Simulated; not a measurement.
**H₆N₃SV: a spread of methods and bases**

How do the results and run time of H₆N₃SV respond when the settings are drawn wide?

Method: the settings change from run to run; program: unnamed code, Gaussian basis.

### Step 1. The relaxed structure

The structure was relaxed beforehand with PBE0-D4 in a triple-zeta def2 set.

11 atoms, charge 0, spin multiplicity 1.

Atoms are counted from 1 here; the program's logs count them from 0.

Bond lengths: N1–V2 1.827 Å, N1–H6 1.009 Å, N1–H7 1.010 Å, V2–N3 1.827 Å, V2–N4 1.827 Å, V2–S5 2.015 Å, N3–H8 1.009 Å, N3–H9 1.010 Å, N4–H10 1.009 Å, N4–H11 1.010 Å. Angles: V2–N1–H6 123.8°, V2–N1–H7 121.5°, H6–N1–H7 111.4°, N1–V2–N3 108.2°, N1–V2–N4 108.2°, N1–V2–S5 110.7°, N3–V2–N4 108.2°, N3–V2–S5 110.7°, N4–V2–S5 110.7°, V2–N3–H8 123.8°, V2–N3–H9 121.5°, H8–N3–H9 111.4°, V2–N4–H10 123.8°, V2–N4–H11 121.5°, H10–N4–H11 111.4°.

### Step 2. PBE/6-31G*

Options: charge +1, multiplicity 2, a point charge of 0.50 e beside it, D3(BJ) dispersion.

File in.yaml:

```yaml
crystal:
  periodic: [false, false, false]
  atoms:
    - {symbol: N, position_ang: [-1.452667, 0.864514, -0.300693]}
    - {symbol: V, position_ang: [0.257224, 0.317804, 0.039307]}
    - {symbol: N, position_ang: [0.244311, -0.672984, 1.574353]}
    - {symbol: N, position_ang: [0.793460, -0.763246, -1.332557]}
    - {symbol: S, position_ang: [1.489158, 1.901328, 0.222883]}
    - {symbol: H, position_ang: [-1.802620, 1.785277, -0.080249]}
    - {symbol: H, position_ang: [-2.022232, 0.412101, -1.001270]}
    - {symbol: H, position_ang: [0.982704, -0.653122, 2.262285]}
    - {symbol: H, position_ang: [-0.616227, -1.025778, 1.967931]}
    - {symbol: H, position_ang: [1.376954, -0.454582, -2.096184]}
    - {symbol: H, position_ang: [0.815335, -1.768211, -1.235307]}
basis:
  gaussian: {orbitals: "6-31G*", point_charges: [{charge: 0.50, position_ang: [5.985, -0.078, 0.200]}]}
total_charge: 1
magnetization: {spin_polarized: true, initial_magnetization: 1}
hamiltonian: {xc: {name: PBE}, dispersion: d3bj}
output: {forces: true}
```

Run with:

```console
dft run in.yaml --threads 4 --pin off --events-out ev --progress --plain --max-ram 11315MiB
```

Output (excerpt; [...] marks lines left out):

```text
Functional definition: PBE
  name "PBE"
  cite "Perdew, Burke & Ernzerhof, Phys. Rev. Lett. 77, 3865 (1996) doi:10.1103/PhysRevLett.77.3865"
  parent pbe
[...]
1452 factors; their error is unknown
[...]
mean field -41066.31241505 eV, -1509.1591455067 hartree, gradient 2.7e-6 eV, S^2 0.776172; 8 other end points of the search recorded, 0 dependent functions left out
[...]
reference -41066.31249369 eV, -1509.1591483968 hartree; 33, 32 occupied and 79, 80 virtual orbitals, 1452 factors
Total energy: -41066.59081017 eV, -1509.1693763387 hartree
Atom 0 at    -1.452667     0.864514    -0.300693 Å, force     0.265552     0.079552     0.011076 eV/Å
Atom 1 at     0.257224     0.317804     0.039307 Å, force     0.621906     0.526230    -0.048104 eV/Å
Atom 2 at     0.244311    -0.672984     1.574353 Å, force     0.126380     0.298920    -0.139091 eV/Å
Atom 3 at     0.793460    -0.763246    -1.332557 Å, force    -0.001315     0.266359     0.254582 eV/Å
Atom 4 at     1.489158     1.901328     0.222883 Å, force    -0.038459    -0.028391     0.021224 eV/Å
Atom 5 at    -1.802620     1.785277    -0.080249 Å, force    -0.405477     0.838241     0.128645 eV/Å
Atom 6 at    -2.022232     0.412101    -1.001270 Å, force    -0.784796    -0.542827    -0.336505 eV/Å
Atom 7 at     0.982704    -0.653122     2.262285 Å, force     0.502016     0.025463     0.722980 eV/Å
Atom 8 at    -0.616227    -1.025778     1.967931 Å, force    -0.642805    -0.733382     0.262852 eV/Å
Atom 9 at     1.376954    -0.454582    -2.096184 Å, force     0.550335     0.158257    -0.657988 eV/Å
Atom 10 at     0.815335    -1.768211    -1.235307 Å, force    -0.347870    -0.905449    -0.229282 eV/Å
Dipole moment:    -0.721466    -0.715598    -0.075501 e Å
```

It took 12 s on 4 threads of Arm Neoverse V1, shared host; peak memory 0.27 GiB.

Largest force 1.012 eV/Å, ⟨S²⟩ 0.776.

### Step 3. wB97X/def2-SVPD

This run has multiplicity 3, relativity set to scalar.

Edit in.yaml of step 2 so:

```diff
@@ -15,6 +15,5 @@
 basis:
-  gaussian: {orbitals: "6-31G*", point_charges: [{charge: 0.50, position_ang: [5.985, -0.078, 0.200]}]}
-total_charge: 1
-magnetization: {spin_polarized: true, initial_magnetization: 1}
-hamiltonian: {xc: {name: PBE}, dispersion: d3bj}
+  gaussian: {orbitals: def2-SVPD}
+magnetization: {spin_polarized: true, initial_magnetization: 2}
+hamiltonian: {xc: {name: wB97X}, pseudopotentials: {relativity: scalar}}
 output: {forces: true}
```

The command is unchanged.

Output (excerpt; [...] marks lines left out):

```text
Functional definition: wB97X
  name "wB97X"
  cite "Chai & Head-Gordon, J. Chem. Phys. 128, 084106 (2008) doi:10.1063/1.2834918"
  cite "Becke, J. Chem. Phys. 107, 8554 (1997) doi:10.1063/1.475007"
[...]
  # The coefficients of nought are those of the uniform gas.
[...]
      + exact_x_lr(omega)
[...]
      + integral(e_c_pw_opposite_spin*poly(b97_u_opposite, 1, cos1, cos2, cos3, cos4))
1668 factors; integrals over basis functions are off by at most 1.2e-3 eV
531 factors; integrals over basis functions are off by at most 1.4e-5 eV
[...]
mean field -41229.64900195 eV, -1515.1616543619 hartree, gradient 2.4e-8 eV, S^2 2.007025; 12 other end points of the search recorded, 0 dependent functions left out
[...]
reference -41229.64894538 eV, -1515.1616522828 hartree; 34, 32 occupied and 135, 137 virtual orbitals, 1668 factors
Total energy: -41229.64894538 eV, -1515.1616522828 hartree
[...]
Atom 1 at     0.257224     0.317804     0.039307 Å, force    -3.600860    -4.528107    -0.726178 eV/Å
Atom 2 at     0.244311    -0.672984     1.574353 Å, force     0.183764     0.114014     0.494667 eV/Å
Atom 3 at     0.793460    -0.763246    -1.332557 Å, force     0.389626     0.477117     0.167952 eV/Å
Atom 4 at     1.489158     1.901328     0.222883 Å, force     3.471824     4.123047     0.556863 eV/Å
Atom 5 at    -1.802620     1.785277    -0.080249 Å, force    -0.119940     0.224664    -0.037167 eV/Å
Atom 6 at    -2.022232     0.412101    -1.001270 Å, force    -0.172528    -0.053574    -0.083743 eV/Å
Atom 7 at     0.982704    -0.653122     2.262285 Å, force     0.215303    -0.319097     0.082944 eV/Å
Atom 8 at    -0.616227    -1.025778     1.967931 Å, force    -0.192768     0.111250     0.138026 eV/Å
Atom 9 at     1.376954    -0.454582    -2.096184 Å, force    -0.059639     0.009651    -0.482193 eV/Å
Atom 10 at     0.815335    -1.768211    -1.235307 Å, force     0.096873    -0.205733     0.059325 eV/Å
Dipole moment:    -0.152324    -0.214293    -0.059762 e Å
```

Wall time 4.7 min (4 threads of Arm Neoverse V1, shared host); peak memory 1.2 GiB.

Largest force 5.831 eV/Å, dipole 1.30 D, ⟨S²⟩ 2.007.

### Step 4. revPBE/cc-pVTZ

Options: coordinates scaled by 0.92, D3(BJ) with three-body dispersion.

File in.yaml:

```yaml
crystal:
  periodic: [false, false, false]
  atoms:
    - {symbol: N, position_ang: [-1.336454, 0.795353, -0.276637]}
    - {symbol: V, position_ang: [0.236646, 0.292379, 0.036162]}
    - {symbol: N, position_ang: [0.224766, -0.619145, 1.448405]}
    - {symbol: N, position_ang: [0.729983, -0.702186, -1.225952]}
    - {symbol: S, position_ang: [1.370026, 1.749222, 0.205052]}
    - {symbol: H, position_ang: [-1.658410, 1.642455, -0.073829]}
    - {symbol: H, position_ang: [-1.860453, 0.379133, -0.921169]}
    - {symbol: H, position_ang: [0.904088, -0.600872, 2.081303]}
    - {symbol: H, position_ang: [-0.566929, -0.943715, 1.810497]}
    - {symbol: H, position_ang: [1.266798, -0.418215, -1.928489]}
    - {symbol: H, position_ang: [0.750108, -1.626754, -1.136482]}
basis:
  gaussian: {orbitals: cc-pVTZ}
hamiltonian: {xc: {name: revPBE}, dispersion: d3bjatm}
output: {forces: true}
```

Same command.

Output (excerpt; [...] marks lines left out):

```text
Functional definition: revPBE
  name "revPBE"
  cite "Zhang & Yang, Phys. Rev. Lett. 80, 890 (1998) doi:10.1103/PhysRevLett.80.890"
  cite "Perdew, Burke & Ernzerhof, Phys. Rev. Lett. 77, 3865 (1996) doi:10.1103/PhysRevLett.77.3865"
[...]
1651 factors; their error is unknown
[...]
mean field -41088.30295899 eV, -1509.9672830910 hartree, gradient 2.4e-5 eV, S^2 0.000000; 0 other end points of the search recorded, 0 dependent functions left out
[...]
reference -41088.30306333 eV, -1509.9672869253 hartree; 33, 33 occupied and 243, 243 virtual orbitals, 1651 factors
Total energy: -41089.03285320 eV, -1509.9941062083 hartree
Atom 0 at    -1.336454     0.795353    -0.276637 Å, force    -1.411925    -0.295767     1.025161 eV/Å
Atom 1 at     0.236646     0.292379     0.036162 Å, force    -0.665245    -0.854825    -0.099429 eV/Å
Atom 2 at     0.224766    -0.619145     1.448405 Å, force     0.507398    -1.688609     0.155165 eV/Å
Atom 3 at     0.729983    -0.702186    -1.225952 Å, force    -0.934864    -0.379904    -1.453789 eV/Å
Atom 4 at     1.370026     1.749222     0.205052 Å, force     4.884319     6.278303     0.727799 eV/Å
Atom 5 at    -1.658410     1.642455    -0.073829 Å, force    -1.819435     4.620864     1.165905 eV/Å
Atom 6 at    -1.860453     0.379133    -0.921169 Å, force    -2.914022    -2.324186    -3.451834 eV/Å
Atom 7 at     0.904088    -0.600872     2.081303 Å, force     3.747281     0.024107     3.460939 eV/Å
Atom 8 at    -0.566929    -0.943715     1.810497 Å, force    -4.307610    -1.865000     1.942778 eV/Å
Atom 9 at     1.266798    -0.418215    -1.928489 Å, force     2.888921     1.546346    -3.909631 eV/Å
Atom 10 at     0.750108    -1.626754    -1.136482 Å, force     0.025181    -5.061329     0.436935 eV/Å
Dipole moment:    -0.424022    -0.545048    -0.063180 e Å
```

It took 5 s on 4 threads of Arm Neoverse V1, shared host; peak memory 0.47 GiB.

Largest force 7.988 eV/Å, dipole 3.33 D.

### Step 5. r2SCANh/x2c-TZVPPall

This run has atoms shaken by 0.08 Å, D3(BJ) dispersion, high accuracy.

File in.yaml:

```yaml
crystal:
  periodic: [false, false, false]
  atoms:
    - {symbol: N, position_ang: [-1.539322, 0.835672, -0.318003]}
    - {symbol: V, position_ang: [0.198503, 0.311244, -0.020618]}
    - {symbol: N, position_ang: [0.047531, -0.607594, 1.617341]}
    - {symbol: N, position_ang: [0.794906, -0.796099, -1.361412]}
    - {symbol: S, position_ang: [1.408140, 1.848426, 0.175364]}
    - {symbol: H, position_ang: [-1.636919, 1.883261, -0.096726]}
    - {symbol: H, position_ang: [-2.065077, 0.493345, -1.056814]}
    - {symbol: H, position_ang: [0.959362, -0.626906, 2.339613]}
    - {symbol: H, position_ang: [-0.771805, -1.097290, 1.874647]}
    - {symbol: H, position_ang: [1.453709, -0.476079, -2.061951]}
    - {symbol: H, position_ang: [0.824756, -1.914174, -1.105827]}
basis:
  gaussian: {orbitals: x2c-TZVPPall}
hamiltonian: {xc: {name: r2SCANh}, dispersion: d3bj}
accuracy: high
output: {forces: true}
```

The command is unchanged.

Output (excerpt; [...] marks lines left out):

```text
Warning: the engine holds no damping parameters fitted to this dispersion correction and functional, so the run takes those fitted to r2scanh beside the three-body term, which d3bj leaves out (hamiltonian.dispersion, under Limitations)
Functional definition: r2SCANh
  name "r2SCANh"
  cite "Bursch, Neugebauer, Ehlert & Grimme, J. Chem. Phys. 156, 134105 (2022) doi:10.1063/5.0086040"
  cite "Furness, Kaplan, Ning, Perdew & Sun, J. Phys. Chem. Lett. 11, 8208 (2020) doi:10.1021/acs.jpclett.0c02405"
  cite "Furness, Kaplan, Ning, Perdew & Sun, J. Phys. Chem. Lett. 11, 9248 (2020) doi:10.1021/acs.jpclett.0c03077"
  parent r2scan
[...]
5049 factors; integrals over basis functions are off by at most 2.8e-8 eV
[...]
mean field -41266.68102834 eV, -1516.5225562306 hartree, gradient 7.1e-8 eV, S^2 0.000000; 0 other end points of the search recorded, 0 dependent functions left out
[...]
reference -41266.68102931 eV, -1516.5225562660 hartree; 33, 33 occupied and 250, 250 virtual orbitals, 5049 factors
[...]
Relativity: scalar
Atom 0 at    -1.539322     0.835672    -0.318003 Å, force     1.634453     2.942422     1.966702 eV/Å
Atom 1 at     0.198503     0.311244    -0.020618 Å, force    -1.424898    -2.108182     1.135470 eV/Å
Atom 2 at     0.047531    -0.607594     1.617341 Å, force     4.774047     1.078730     0.784523 eV/Å
Atom 3 at     0.794906    -0.796099    -1.361412 Å, force    -0.217225    -3.360911     1.229601 eV/Å
Atom 4 at     1.408140     1.848426     0.175364 Å, force     1.071553     1.417196     0.125637 eV/Å
Atom 5 at    -1.636919     1.883261    -0.096726 Å, force    -0.335569    -2.403808    -0.761344 eV/Å
Atom 6 at    -2.065077     0.493345    -1.056814 Å, force    -1.277992    -0.321124    -1.523504 eV/Å
Atom 7 at     0.959362    -0.626906     2.339613 Å, force    -3.843974    -0.179921    -2.501866 eV/Å
Atom 8 at    -0.771805    -1.097290     1.874647 Å, force    -0.520872    -0.456830     0.700770 eV/Å
Atom 9 at     1.453709    -0.476079    -2.061951 Å, force     0.001107    -0.598513     0.133143 eV/Å
Atom 10 at     0.824756    -1.914174    -1.105827 Å, force     0.139371     3.990941    -1.289133 eV/Å
Dipole moment:    -0.246693    -0.491358    -0.115705 e Å
```

Wall time 51 s (4 threads of Arm Neoverse V1, shared host); peak memory 2.7 GiB.

Largest force 4.957 eV/Å, dipole 2.70 D.

(Continued in part 2 of 2.)
